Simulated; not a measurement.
# B2W: one candidate structure

Aim: relax B2W from this start, structure listed in a database for this formula (P6_3/mmc, No. 194), and see where it ends.

Program: an electronic-structure code. Level of theory: DFT PBE, scalar-relativistic, plane waves, PAW. These are calculated values, not measurements.

### 1 Starting point

It takes space group P6_3/mmc (No. 194, hexagonal). The conventional cell has a = 3.015 Å, b = 3.015 Å, c = 13.957 Å, α = 90.00°, β = 90.00°, γ = 120.00°. B (site symmetry 3m) has 3 B at 1.86 Å and 4 W at 2.22 to 2.34 Å as nearest neighbours. Around B (site symmetry -6m2) lie 3 B at 1.74 Å and 6 W at 2.36 Å. Around W (site symmetry 3m) lie 10 B at 2.22 to 2.36 Å.

Coordinates:

```cif
data_structure
_symmetry_space_group_name_H-M 'P6_3/mmc'
_symmetry_Int_Tables_number 194
_cell_length_a 3.0152
_cell_length_b 3.0152
_cell_length_c 13.9567
_cell_angle_alpha 90.000
_cell_angle_beta 90.000
_cell_angle_gamma 120.000
_cell_volume 109.88
loop_
_atom_site_label
_atom_site_type_symbol
_atom_site_symmetry_multiplicity
_atom_site_Wyckoff_symbol
_atom_site_fract_x
_atom_site_fract_y
_atom_site_fract_z
_atom_site_occupancy
B1 B 4 f 0.33333 0.66667 0.52328 1
B2 B 2 b 0.00000 0.00000 0.25000 1
B3 B 2 d 0.66667 0.33333 0.25000 1
W1 W 4 f 0.33333 0.66667 0.13558 1
```

### 2 A first look at the start

Input file input.yaml:

```yaml
crystal:
  lattice:
    - [3.0151548991, 0.0, 0.0]
    - [-1.5075774496, 2.611200739, 0.0]
    - [0.0, 0.0, 13.9567111]
  atoms:
    - { symbol: B, position: [0.33333333, 0.66666667, 0.52328069] }
    - { symbol: B, position: [0.66666667, 0.33333333, 0.47671931] }
    - { symbol: B, position: [0.0, 0.0, 0.25] }
    - { symbol: B, position: [0.33333333, 0.66666667, 0.97671931] }
    - { symbol: B, position: [0.66666667, 0.33333333, 0.25] }
    - { symbol: B, position: [0.66666667, 0.33333333, 0.02328069] }
    - { symbol: B, position: [0.33333333, 0.66666667, 0.75] }
    - { symbol: B, position: [0.0, 0.0, 0.75] }
    - { symbol: W, position: [0.33333333, 0.66666667, 0.13557818] }
    - { symbol: W, position: [0.66666667, 0.33333333, 0.63557818] }
    - { symbol: W, position: [0.33333333, 0.66666667, 0.36442182] }
    - { symbol: W, position: [0.66666667, 0.33333333, 0.86442182] }
basis:
  ecutwfc: 420
kpoints:
  mp_grid: { grid: [6, 6, 2] }
hamiltonian:
  xc: pbe
scf:
  occupations: { method: gaussian, width: 0.1 }
  lower_state_search: "off"
output:
  forces: true
  stress: true
  eigenvalues: true
```

On the command line:

```bash
> dft run input.yaml --threads 1 --pin off --max-ram 2560MiB --backend cpu --events-out ev --progress --plain --runs-dir out
```

The log of the run, shortened:

```text
[...]
SCF converged after 7 iterations
Free energy (F): -42790.579737 eV
[...]
E sigma→0 (E₀):  -42790.565669 eV
Entropy (-TS):   -0.028136 eV (-2.345 meV/atom)
Fermi energy:    19.196552 eV
[...]
--- Forces (eV/Å), atoms counted from 1 ---
  atom   1  B      0.00000000    -0.00000000    -0.09707215
  atom   2  B     -0.00000000     0.00000000     0.09707215
  atom   3  B     -0.00000000     0.00000000     0.00000000
  atom   4  B      0.00000000    -0.00000000     0.09707215
  atom   5  B      0.00000000    -0.00000000    -0.00000000
  atom   6  B     -0.00000000     0.00000000    -0.09707215
  atom   7  B     -0.00000000     0.00000000     0.00000000
  atom   8  B      0.00000000    -0.00000000    -0.00000000
[...]
--- Stress (GPa, compression-positive) ---
        1.690343       0.000000       0.000000
        0.000000       1.690343       0.000000
        0.000000       0.000000       6.133919
  P = ⅓ Tr σ = 3.1715 GPa (31.715 kbar)
--- Band table (eV; the first three rows and the last of 14) ---
[...]
```

Run time: 4.4 s. Hardware: 1 thread of Intel Xeon Platinum 8375C at 2.90GHz (Ice Lake), shared host; peak memory 0.44 GiB.

Read-out: pressure 3.2 GPa, largest force 0.14 eV/Å, gap on this mesh none (metal). The gap decides the next run's mesh: 12×12×4 points.

[end of part 1 of 3]
